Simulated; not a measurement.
# P4C: one candidate of a structure search, part 3 of 3

Where does this trial cell of P4C go when cell and atoms are let free?

DFT PBE, scalar-relativistic, plane waves, PAW. Earlier steps stand in the parts before.

### Step 6. Final relaxation

The end of the coarse run is made exact in the group found at a tolerance of 0.06 Å and reduced to its primitive cell.

input.yaml

```yaml
crystal:
  lattice:
    - [-3.3877697961, 3.3877697961, 1.7067028443]
    - [3.3877697961, -3.3877697961, 1.7067028443]
    - [3.3877697961, 3.3877697961, -1.7067028443]
  atoms:
    - { symbol: P, position: [0.3524367671, 0.6895606721, 0.0419974391] }
    - { symbol: P, position: [0.3104393279, 0.3524367671, 0.662876095] }
    - { symbol: P, position: [0.6895606721, 0.6475632329, 0.337123905] }
    - { symbol: P, position: [0.6475632329, 0.3104393279, 0.9580025609] }
    - { symbol: C, position: [0.0, 0.0, 0.0] }
basis:
  ecutwfc: 420
kpoints:
  mp_grid: { grid: [12, 12, 12] }
hamiltonian:
  xc: pbe
scf:
  occupations: { method: gaussian, width: 0.1 }
output:
  forces: true
  stress: true
  eigenvalues: true
relax:
  adjacent_minimum: "off"
  f_tol: 0.01
  max_steps: 80
  cell: { stress_tol: 0.05 }
```

Started as:

```bash
dft run input.yaml --threads 1 --pin off --max-ram 2560MiB --backend cpu --events-out ev --progress --plain --runs-dir out
```

What it wrote:

```text
Warning: RAYON_NUM_THREADS=1 ignored (pool sized by the plan → 1); use --threads N
Engine: dft, x86_64-unknown-linux-gnu
Pseudopotentials: kind: paw
Pseudopotential: P, paw, valence charge 5, recommended cutoff 420 eV (normal), P.paw
Pseudopotential: C, paw, valence charge 4, recommended cutoff 420 eV (normal), C.paw
Functional definition: PBE
  parameter kappa = 0.804
  parameter beta = 0.06672455060314922
  exchange = pbe_x(kappa = kappa, mu = beta*pi^2/3)
  correlation = pbe_c(beta = beta)
Crystal: 5 atoms, lattice volume = 78.351 Å³
Basis set: ecut = 420 eV, 1537 PW (Γ), exchange–correlation on 72×72×72 points (8 copies of the dense FFT grid, shifted against one another)
Bands: 17, of which v1, the nominal top of the filled ones, is band 12 counted from 1 (11 counted from 0)
Symmetry: 8 space group operations
Space group: I4/m (ITA 87), of the structure as read, at distance tolerance 4.3e-5 Å
k-points: 242 of 1728
Non-local potential: P, projectors of the file, l = 0: 2, l = 1: 2, l = 2: 2
Non-local potential: C, projectors of the file, l = 0: 2, l = 1: 2, l = 2: 1
PAW form: soft (Blöchl's): semilocal exchange-correlation on the pseudo side does not see the compensation charge
PAW one-centre angular grid: P, 110 points (default); XC on 64 Gauss nodes
PAW one-centre angular grid: C, 110 points (default); XC on 64 Gauss nodes
Initial density: superposition of atomic densities (neutral atoms: chi_scale 0, normalization atom), corrected by the library's trained network
Initial wavefunctions: pseudopotential atomic-orbital guess
Functional: x = pbe(κ = 0.804, μ = 0.2195149727645171), c = pbe(β = 0.06672455060314922)
SCF iter   1: F=—  HF=-3267.937195 eV  |F-HF|=—  |Δ(HF+E_count)|=         —  Δρ=3.95e-3  dr2=2.54e-2  ethr=1.77e-3  ⟨swp⟩=7.3  Hψ=27561  notcnv=0
preconditioner: auto → Kerker (q_TF=auto, 2.240 Å⁻¹)  [metal: Δε(μ)=0.003 eV  Ē_g=9.080 eV  σ=0.100 eV  W_gap=0.02  n_scr=16 (ndim 8)  ℏωp=20.6 eV  f_vac=0.000  D(μ)=2.35/eV (n_scr^D=16)]
SCF iter   2: F=—  HF=-3267.934335 eV  |F-HF|=—  |Δ(HF+E_count)|=   2.86e-3  Δρ=2.06e-3  dr2=5.34e-3  ethr=1.06e-4  ⟨swp⟩=1.4  Hψ=6951  notcnv=0
SCF iter   3: F=—  HF=-3267.933982 eV  |F-HF|=—  |Δ(HF+E_count)|=   3.54e-4  Δρ=7.88e-4  dr2=1.28e-3  ethr=2.23e-5  ⟨swp⟩=2.6  Hψ=6834  notcnv=0
SCF iter   4: F=—  HF=-3267.933923 eV  |F-HF|=—  |Δ(HF+E_count)|=   5.87e-5  Δρ=2.81e-4  dr2=1.36e-4  ethr=5.33e-6  ⟨swp⟩=2.5  Hψ=6168  notcnv=0
SCF iter   5: F=—  HF=-3267.933970 eV  |F-HF|=—  |Δ(HF+E_count)|=   4.67e-5  Δρ=1.07e-4  dr2=1.45e-5  ethr=5.66e-7  ⟨swp⟩=2.6  Hψ=6617  notcnv=0
SCF iter   6: F=—  HF=-3267.933974 eV  |F-HF|=—  |Δ(HF+E_count)|=   4.25e-6  Δρ=2.97e-5  dr2=1.10e-6  ethr=6.03e-8  ⟨swp⟩=2.6  Hψ=6667  notcnv=0
SCF iter   7: F=-3267.933975 eV  HF=-3267.933975 eV  |F-HF|=2.84e-8  |Δ(HF+E_count)|=   9.75e-7  Δρ=5.86e-6  dr2=2.39e-8  ethr=4.17e-10  ⟨swp⟩=6.3  Hψ=23828  notcnv=0
SCF 1 converged in 7 iterations: F = -3267.933975 eV  dr2 = 2.39e-8
relax step   1: F+E_penalty+E_count = -3267.93397489 eV  Δ(F+E_penalty+E_count) = +0.000e0 eV  max|allowed force component| = 1.308e-1 eV/Å  Δτ_max = 0.0000 Å  P = +0.259 GPa  Ω = 78.351 Å³  (7 SCF iters, dr2 threshold 1.00e-7 eV, accepted)
Crystal: 5 atoms, lattice volume = 78.446 Å³
Basis set: ecut = 420 eV, 1569 PW (Γ), exchange–correlation on 72×72×72 points (8 copies of the dense FFT grid, shifted against one another)
Initial density: handed on by an earlier stage of this run
Initial wavefunctions: those handed on with the density
iter 1 solved again at ethr=1.64e-5 eV; its pass at ethr=3.10e-3 eV (dr2=3.95e-3 eV) is discarded
SCF iter   1: F=—  HF=-3267.956138 eV  |F-HF|=—  |Δ(HF+E_count)|=         —  Δρ=1.93e-3  dr2=3.80e-3  ethr=1.64e-5  ⟨swp⟩=1.9  Hψ=29926  notcnv=0
preconditioner: auto → Kerker (q_TF=auto, 2.240 Å⁻¹)  [metal: Δε(μ)=0.013 eV  Ē_g=9.081 eV  σ=0.100 eV  W_gap=0.07  n_scr=16 (ndim 8)  ℏωp=20.5 eV  f_vac=0.000  D(μ)=2.34/eV (n_scr^D=16)]
SCF iter   2: F=—  HF=-3267.955559 eV  |F-HF|=—  |Δ(HF+E_count)|=   5.80e-4  Δρ=9.36e-4  dr2=5.87e-4  ethr=1.58e-5  ⟨swp⟩=2.1  Hψ=5052  notcnv=0
SCF iter   3: F=—  HF=-3267.955467 eV  |F-HF|=—  |Δ(HF+E_count)|=   9.17e-5  Δρ=3.71e-4  dr2=1.38e-4  ethr=2.45e-6  ⟨swp⟩=2.1  Hψ=6539  notcnv=0
SCF iter   4: F=—  HF=-3267.955450 eV  |F-HF|=—  |Δ(HF+E_count)|=   1.64e-5  Δρ=7.52e-5  dr2=6.01e-6  ethr=5.76e-7  ⟨swp⟩=2.4  Hψ=6458  notcnv=0
SCF iter   5: F=—  HF=-3267.955452 eV  |F-HF|=—  |Δ(HF+E_count)|=   1.38e-6  Δρ=1.74e-5  dr2=6.87e-7  ethr=2.50e-8  ⟨swp⟩=2.6  Hψ=7058  notcnv=0
SCF iter   6: F=-3267.955452 eV  HF=-3267.955452 eV  |F-HF|=4.06e-8  |Δ(HF+E_count)|=   2.12e-7  Δρ=6.38e-6  dr2=5.87e-8  ethr=2.08e-9  ⟨swp⟩=6.3  Hψ=19562  notcnv=0
SCF 2 converged in 6 iterations: F = -3267.955452 eV  dr2 = 5.87e-8
relax step   2: F+E_penalty+E_count = -3267.95545204 eV  Δ(F+E_penalty+E_count) = -2.148e-2 eV  max|allowed force component| = 1.491e-1 eV/Å  Δτ_max = 0.0059 Å  P = +0.376 GPa  Ω = 78.446 Å³  energy of the carried Pulay correction = -4.584e-5 eV  (6 SCF iters, dr2 threshold 5.00e-7 eV, accepted)
Crystal: 5 atoms, lattice volume = 78.847 Å³
Basis set: ecut = 420 eV, 1561 PW (Γ), exchange–correlation on 72×72×72 points (8 copies of the dense FFT grid, shifted against one another)
iter 1 solved again at ethr=4.16e-4 eV; its pass at ethr=3.10e-3 eV (dr2=9.97e-2 eV) is discarded
SCF iter   1: F=—  HF=-3267.965189 eV  |F-HF|=—  |Δ(HF+E_count)|=         —  Δρ=8.96e-3  dr2=1.01e-1  ethr=4.16e-4  ⟨swp⟩=1.0  Hψ=31793  notcnv=0
preconditioner: auto → Kerker (q_TF=auto, 2.238 Å⁻¹)  [metal: Δε(μ)=0.015 eV  Ē_g=8.949 eV  σ=0.100 eV  W_gap=0.08  n_scr=16 (ndim 8)  ℏωp=20.5 eV  f_vac=0.000  D(μ)=1.85/eV (n_scr^D=8)]
SCF iter   2: F=—  HF=-3267.948011 eV  |F-HF|=—  |Δ(HF+E_count)|=   1.72e-2  Δρ=4.46e-3  dr2=1.84e-2  ethr=4.16e-4  ⟨swp⟩=2.0  Hψ=5149  notcnv=0
SCF iter   3: F=—  HF=-3267.943686 eV  |F-HF|=—  |Δ(HF+E_count)|=   4.33e-3  Δρ=1.53e-3  dr2=3.05e-3  ethr=7.67e-5  ⟨swp⟩=2.2  Hψ=6741  notcnv=0
SCF iter   4: F=—  HF=-3267.943134 eV  |F-HF|=—  |Δ(HF+E_count)|=   5.52e-4  Δρ=3.31e-4  dr2=1.15e-4  ethr=1.27e-5  ⟨swp⟩=2.7  Hψ=6373  notcnv=0
SCF iter   5: F=—  HF=-3267.943140 eV  |F-HF|=—  |Δ(HF+E_count)|=   6.21e-6  Δρ=7.90e-5  dr2=1.58e-5  ethr=4.80e-7  ⟨swp⟩=2.7  Hψ=6809  notcnv=0
SCF iter   6: F=—  HF=-3267.943142 eV  |F-HF|=—  |Δ(HF+E_count)|=   2.45e-6  Δρ=3.28e-5  dr2=1.57e-6  ethr=6.58e-8  ⟨swp⟩=2.4  Hψ=6203  notcnv=0
SCF iter   7: F=-3267.943144 eV  HF=-3267.943143 eV  |F-HF|=1.65e-7  |Δ(HF+E_count)|=   1.17e-6  Δρ=9.23e-6  dr2=8.84e-8  ethr=2.08e-9  ⟨swp⟩=7.1  Hψ=21752  notcnv=0
SCF 3 converged in 7 iterations: F = -3267.943144 eV  dr2 = 8.84e-8
relax step   3: F+E_penalty+E_count = -3267.94314352 eV  Δ(F+E_penalty+E_count) = +1.231e-2 eV  max|allowed force component| = 2.901e-1 eV/Å  Δτ_max = 0.0349 Å  P = -0.799 GPa  Ω = 78.847 Å³  energy of the carried Pulay correction = -2.386e-4 eV  (7 SCF iters, dr2 threshold 5.00e-7 eV, rejected (line search))
[... from here on, the SCF cycles and remarks between the steps are left out ...]
relax step   4: F+E_penalty+E_count = -3267.97532933 eV  Δ(F+E_penalty+E_count) = -1.988e-2 eV  max|allowed force component| = 1.837e-2 eV/Å  Δτ_max = 0.0099 Å  P = -0.157 GPa  Ω = 78.651 Å³  energy of the carried Pulay correction = -1.442e-4 eV  (9 SCF iters, accepted)
relax step   5: F+E_penalty+E_count = -3267.97896368 eV  Δ(F+E_penalty+E_count) = -3.634e-3 eV  max|allowed force component| = 4.374e-2 eV/Å  Δτ_max = 0.0477 Å  P = -0.171 GPa  Ω = 79.275 Å³  energy of the carried Pulay correction = -4.430e-4 eV  (6 SCF iters, dr2 threshold 2.74e-7 eV, accepted)
relax step   6: F+E_penalty+E_count = -3267.98558730 eV  Δ(F+E_penalty+E_count) = -6.624e-3 eV  max|allowed force component| = 8.588e-2 eV/Å  Δτ_max = 0.1463 Å  P = -0.785 GPa  Ω = 80.634 Å³  energy of the carried Pulay correction = -1.086e-3 eV  (6 SCF iters, dr2 threshold 1.56e-7 eV, accepted)
relax step   7: F+E_penalty+E_count = -3267.98766793 eV  Δ(F+E_penalty+E_count) = -2.081e-3 eV  max|allowed force component| = 1.939e-2 eV/Å  Δτ_max = 0.0414 Å  P = +0.270 GPa  Ω = 79.516 Å³  energy of the carried Pulay correction = -5.577e-4 eV  (5 SCF iters, dr2 threshold 5.00e-7 eV, accepted)
relax step   8: F+E_penalty+E_count = -3267.98946543 eV  Δ(F+E_penalty+E_count) = -1.797e-3 eV  max|allowed force component| = 5.577e-3 eV/Å  Δτ_max = 0.0412 Å  P = -0.015 GPa  Ω = 79.884 Å³  energy of the carried Pulay correction = -7.324e-4 eV  (4 SCF iters, dr2 threshold 5.00e-7 eV, accepted)
relax step   9: F+E_penalty+E_count = -3267.98950118 eV  Δ(F+E_penalty+E_count) = -3.575e-5 eV  max|allowed force component| = 1.257e-2 eV/Å  Δτ_max = 0.0155 Å  P = +0.006 GPa  Ω = 79.852 Å³  energy of the carried Pulay correction = -7.173e-4 eV  (7 SCF iters, accepted)
relax step  10: F+E_penalty+E_count = -3267.98955036 eV  Δ(F+E_penalty+E_count) = -4.917e-5 eV  max|allowed force component| = 2.813e-4 eV/Å  Δτ_max = 0.0039 Å  P = +0.002 GPa  Ω = 79.866 Å³  energy of the carried Pulay correction = -7.238e-4 eV  (5 SCF iters, dr2 threshold 9.88e-9 eV, accepted)
relax step  11: F+E_penalty+E_count = -3267.99170419 eV  Δ(F+E_penalty+E_count) = -2.154e-3 eV  max|allowed force component| = 2.963e-4 eV/Å  Δτ_max = 0.0000 Å  P = +0.046 GPa  Ω = 79.866 Å³  stress off target by 7.55e-2 GPa  SCF on the basis re-selected at this cell (its energy is not comparable with the rows above)  (6 SCF iters)
relax step  12: F+E_penalty+E_count = -3267.99158470 eV  Δ(F+E_penalty+E_count) = +1.195e-4 eV  max|allowed force component| = 1.101e-2 eV/Å  Δτ_max = 0.0023 Å  P = -0.034 GPa  Ω = 79.986 Å³  energy of the carried Pulay correction = -6.125e-5 eV  (5 SCF iters, dr2 threshold 1.43e-8 eV, rejected (line search))
relax step  13: F+E_penalty+E_count = -3267.99170532 eV  Δ(F+E_penalty+E_count) = -1.129e-6 eV  max|allowed force component| = 9.257e-5 eV/Å  Δτ_max = 0.0007 Å  P = +0.002 GPa  Ω = 79.920 Å³  energy of the carried Pulay correction = -2.732e-5 eV  (6 SCF iters, accepted)
iter 1 solved again at ethr=9.82e-8 eV; its pass at ethr=3.10e-3 eV (dr2=2.36e-5 eV) is discarded
SCF iter   1: F=—  HF=-3267.991731 eV  |F-HF|=—  |Δ(HF+E_count)|=         —  Δρ=2.07e-6  dr2=5.62e-10  ethr=9.82e-8  ⟨swp⟩=3.7  Hψ=41056  notcnv=0
eigensolver tolerance schedule: the retry pair's looser diagonalisation over-reported the residual by 41971.68 of it (diagonalisation noise at an unbounded share of the residual, at the tolerance the schedule requests for it); recorded, not acted on — ethr = c·dr2/N_el stays at c = 1.0e-1
preconditioner: auto → LDOS  [metal: Δε(μ)=0.027 eV  Ē_g=9.137 eV  σ=0.100 eV  W_gap=0.15  n_scr=16 (ndim 8)  ℏωp=20.3 eV  f_vac=0.024  D(μ)=2.22/eV (n_scr^D=16)  β→1.0]
SCF iter   2: F=—  HF=-3267.991731 eV  |F-HF|=—  |Δ(HF+E_count)|=   6.30e-8  Δρ=5.38e-7  dr2=2.22e-10  ethr=2.34e-12  ⟨swp⟩=4.0  Hψ=12116  notcnv=0
SCF iter   3: F=-3267.991731 eV  HF=-3267.991731 eV  |F-HF|=1.82e-12  |Δ(HF+E_count)|=  4.55e-11  Δρ=1.57e-7  dr2=1.58e-11  ethr=1.00e-12  ⟨swp⟩=5.2  Hψ=22919  notcnv=0
SCF 14 converged in 3 iterations: F = -3267.991731 eV  dr2 = 1.58e-11
relax step  14: F+E_penalty+E_count = -3267.99173061 eV  Δ(F+E_penalty+E_count) = -2.529e-5 eV  max|allowed force component| = 9.202e-5 eV/Å  Δτ_max = 0.0000 Å  P = +0.002 GPa  Ω = 79.920 Å³  stress off target by 3.55e-3 GPa  SCF on the basis re-selected at this cell (its energy is not comparable with the rows above)  (3 SCF iters)
basis re-selected at this cell: Δ(F+E_penalty+E_count) = -2.529e-5 eV, ΔP = +0.000 GPa vs the last step (what re-selecting the basis moved, of the pressure what is left beyond the Pulay correction that the steps carried, after the strain that the cell walked since its last selection, with what the two solves' SCF thresholds leave and, on support functions, any second-order correction that the steps lacked; it is no measure of the basis error at this ecutwfc). This SCF's stress stands 3.55e-3 GPa from its target on what of the cell is left free (relax.cell.stress_tol is 5.00e-2 GPa) and its largest allowed force component is 9.20e-5 eV/Å (relax.f_tol is 1.00e-2 eV/Å): within both
SCF converged after 3 iterations
Free energy (F): -3267.991731 eV
Harris-Foulkes:  -3267.991731 eV  (|F-HF|=1.82e-12)
Internal energy: -3267.980620 eV  (E = F + TS)
E sigma→0 (E₀):  -3267.986176 eV
Entropy (-TS):   -0.011110 eV (-2.222 meV/atom)
Fermi energy:    8.286532 eV
--- Per-component energies (eV) ---
  E_band       = 33.296231
  E_kinetic    = 365.421671
  E_local      = -447.141803  (includes V_loc(G=0)·N_el)
  E_nonlocal   = 161.110115
  E_hartree    = 145.213065
  E_xc         = -293.394899
  E_vxc        = -302.098398  (∫ρ·V_xc dr)
  E_paw        = -2374.488112  (= ΣΔE_a)
  E_vpaw       = -34.421503  (= ΣTr[D̂ρ^β])
  E_aug_tail   = 0.000017  (compensation charges beyond the density's cutoff)
  E_ewald      = -824.700674
  E_smearing   = -0.011110  (= −TS)
  E_closure    = -0.000000  (closes the sum)
  Σ components = -3267.991731   (vs F -3267.991731, Δ=0.00e0)
--- Forces (eV/Å), atoms counted from 1 ---
  atom   1  P      0.00009202     0.00000433     0.00000000
  atom   2  P      0.00000433    -0.00009202    -0.00000000
  atom   3  P     -0.00000433     0.00009202    -0.00000000
  atom   4  P     -0.00009202    -0.00000433     0.00000000
  atom   5  C     -0.00000000     0.00000000     0.00000000
  max |Σ_I F_I| component: 4.16e-17 eV/Å
--- Stress (GPa, compression-positive) ---
        0.003549      -0.000000       0.000000
        0.000000       0.003549       0.000000
        0.000000       0.000000      -0.000762
  P = ⅓ Tr σ = 0.0021 GPa (0.021 kbar)
--- Band table (eV; the first three rows and the last of 242) ---
  k-point 0: bands = ["-8.4766", "-4.2843", "-2.0424", "-2.0424", "-1.7396", "4.4767", "4.7174", "5.3684", "5.7731", "5.7731", "6.0042", "6.0042", "8.3324", "8.3324", "11.0185", "12.9071", "13.7564"]
  k-point 1: bands = ["-8.4482", "-4.4083", "-2.3884", "-2.0303", "-1.2051", "4.3877", "4.4288", "5.2898", "5.7712", "5.9217", "5.9820", "6.3558", "8.3453", "8.3944", "11.1598", "12.4495", "13.6623"]
  k-point 2: bands = ["-8.3656", "-4.7368", "-2.6520", "-1.9964", "-0.4214", "3.9343", "4.2019", "5.0696", "5.7658", "5.9326", "6.2823", "7.0191", "8.4058", "8.5473", "11.4165", "11.7012", "13.3487"]
  k-point 241: bands = ["-6.9710", "-5.9210", "-5.9210", "1.4148", "3.0086", "3.2681", "3.3190", "3.3190", "4.5948", "6.7384", "8.1741", "8.7158", "9.1054", "9.1054", "10.3172", "10.8005", "10.8005"]
--- Relaxed structure (12 steps of the walk, 10 accepted, 2 SCFs on fresh bases) ---
  F+E_penalty+E_count = -3267.99173061 eV   max|allowed force component| = 9.202e-5 eV/Å   (the final SCF, on the basis selected at the relaxed cell)
  cell:  # Å, volume = 79.9198 Å³
    - [-3.5022586915461176, 3.5022586915461176, 1.6289141463753614]
    - [3.5022586915461176, -3.5022586915461176, 1.6289141463753614]
    - [3.5022586915461176, 3.5022586915461176, -1.6289141463753614]
  atoms:
    - { symbol: P, position: [0.3298080456180592, 0.670147973840423, -4.3980541517774085e-5] }
    - { symbol: P, position: [0.3298520261595768, 0.3298080456180591, 0.659660071777636] }
    - { symbol: P, position: [0.6701479738404229, 0.6701919543819408, 0.3403399282223638] }
    - { symbol: P, position: [0.670191954381941, 0.32985202615957687, 1.0000439805415178] }
    - { symbol: C, position: [2.56027354334087e-20, -5.824622311100418e-19, -5.568594956766338e-19] }
```

It took 5 min on 1 thread of Intel Xeon at 2.70GHz, shared host; peak memory 0.61 GiB.

Relaxation path:

| step | energy from step 1 (eV/cell) | largest force component (eV/Å) | pressure (GPa) | volume (Å³) |
| --- | --- | --- | --- | --- |
| 1 | 0.0000 | 0.1308 | 0.26 | 78.35 |
| 2 | -0.0215 | 0.1491 | 0.38 | 78.45 |
| 3 | -0.0092 | 0.2901 | -0.80 | 78.85 |
| 4 | -0.0414 | 0.0184 | -0.16 | 78.65 |
| 5 | -0.0450 | 0.0437 | -0.17 | 79.27 |
| 6 | -0.0516 | 0.0859 | -0.78 | 80.63 |
| 7 | -0.0537 | 0.0194 | 0.27 | 79.52 |
| 8 | -0.0555 | 0.0056 | -0.02 | 79.88 |
| 9 | -0.0555 | 0.0126 | 0.01 | 79.85 |
| 10 | -0.0556 | 0.0003 | 0.00 | 79.87 |
| 11 | -0.0577 | 0.0003 | 0.05 | 79.87 |
| 12 | -0.0576 | 0.0110 | -0.03 | 79.99 |
| 13 | -0.0577 | 0.0001 | 0.00 | 79.92 |
| 14 | -0.0578 | 0.0001 | 0.00 | 79.92 |

Step 1 is the start. Steps 11, 14 each repeat the geometry before them on a plane-wave basis chosen anew, so the energy can jump there without any move. Steps 3, 12 were tried and not accepted.

Lengths and angles in the start's conventional setting:

|  | before | after | change |
| --- | --- | --- | --- |
| a (Å) | 6.776 | 7.005 | +3.4 % |
| b (Å) | 6.776 | 7.005 | +3.4 % |
| c (Å) | 3.413 | 3.258 | -4.6 % |
| volume (Å³/atom) | 15.67 | 15.98 | +2.0 % |
| shortest distance (Å) | 2.302 | 2.270 | -1.4 % |
| space group (0.01 Å) | I4/m | I4/mmm | changed |

### Step 7. Outcome

The summary covers parts 1 to 3. Changes of volume or cell count from the first structure of part 1.

```
                              quantity                                                                      value
symmetry at the end (tolerance 0.05 Å)                                               space group I4/mmm (No. 139)
                     conventional cell  a = 7.005 Å, b = 7.005 Å, c = 3.258 Å, α = 90.00°, β = 90.00°, γ = 90.00°
                                volume                                                              15.98 Å³/atom
     energy over the elements, black P                                                              +1.13 eV/atom
                       gap on the mesh                                                               none (metal)
```

**Reading.** The symmetry goes from space group I4/m (No. 87) to space group I4/mmm (No. 139), and the volume per atom shrinks by 5.8 % from the first guess. The formation energy is positive, so the separate elements lie lower. No finished test with a distortion of lower symmetry is shown, so the end may be a saddle point. Other magnetic orders were not searched.
